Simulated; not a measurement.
Program: an electronic-structure code.

Input file:

```yaml
accuracy: low
crystal:
  lattice:
    - [5.951749, 0.0, 0.0]
    - [0.0, 5.951749, 0.0]
    - [0.0, 0.0, 18.463812]
  atoms:
    - { symbol: Zn, position: [0.25, 0.25, 0.29592] }
    - { symbol: Zn, position: [0.25, 0.75, 0.29592] }
    - { symbol: Cu, position: [0.5, 0.0, 0.05416] }
    - { symbol: Ir, position: [0.0, 0.0, 0.05416] }
    - { symbol: Zn, position: [0.25, 0.75, 0.1347467] }
    - { symbol: Zn, position: [0.25, 0.25, 0.1347467] }
    - { symbol: Cu, position: [0.5, 0.5, 0.2153334] }
    - { symbol: Ir, position: [0.0, 0.5, 0.2153334] }
    - { symbol: Zn, position: [0.75, 0.25, 0.1347467] }
    - { symbol: Zn, position: [0.75, 0.75, 0.1347467] }
    - { symbol: Cu, position: [0.0, 0.0, 0.2153334] }
    - { symbol: Ir, position: [0.5, 0.0, 0.2153334] }
    - { symbol: Zn, position: [0.75, 0.75, 0.29592] }
    - { symbol: Zn, position: [0.75, 0.25, 0.29592] }
    - { symbol: Cu, position: [0.0, 0.5, 0.05416] }
    - { symbol: Ir, position: [0.5, 0.5, 0.05416] }
    - { symbol: S, position: [0.0518705, 0.57137, 0.4955727] }
    - { symbol: H, position: [0.1834519, 0.6458859, 0.5497327] }
basis:
  ecutwfc: 420.0
kpoints:
  mp_grid: { grid: [2, 2, 1] }
hamiltonian:
  xc: pbesol
scf:
  occupations: { method: fermi_dirac, width: 0.05 }
  lower_state_search: "off"
  max_iter: 63
md:
  timestep: 0.75
  n_steps: 25
  ensemble: nve
  initial_velocities: zero
  seed: 416714
  initial_site_velocities:
    - { site: 16, velocity: [0.006944, 0.0, -0.008276] }
    - { site: 17, velocity: [0.006944, 0.0, -0.008276] }
  constraints: [{ sites: [2, 3, 14, 15] }]
  dt: 0.5
```

Run as:

```bash
$ dft run input.yaml --threads 2 --pin off --max-ram 5120MiB --backend cpu --events-out ev --progress --plain --runs-dir out
```

Problem. What happens when this is run?

Solution. The program refused the input.

```
Error: YAML parse error: error: line 46 column 3: unknown field `dt`, expected one of timestep, n_steps, ensemble, temperature, temperature_schedule, friction, pressure, stress_2d, fix_cell, beads, quantum_up_to, nose_hoover, initial_velocities, initial_site_velocities, seed, constraints, density_extrapolation, masses
  --> <input>:46:3
   |
44 |     - { site: 17, velocity: [0.006944, 0.0, -0.008276] }
45 |   constraints: [{ sites: [2, 3, 14, 15] }]
46 |   dt: 0.5
   |   ^ unknown field `dt`, expected one of timestep, n_steps, ensemble, temperature, temperature_schedule, friction, pressure, stress_2d, fix_cell, beads, quantum_up_to, nose_hoover, initial_velocities, initial_site_velocities, seed, constraints, density_extrapolation, masses
47 | checkpoint: { write: ck, compress: false, write_wavefunctions: fals…
```

Cost: the PBEsol dynamics run behind this (18 atoms in its input) lasted 0.02 s of wall time on 2 threads of Arm Neoverse V1. The host was shared with other jobs. The program was a development build.
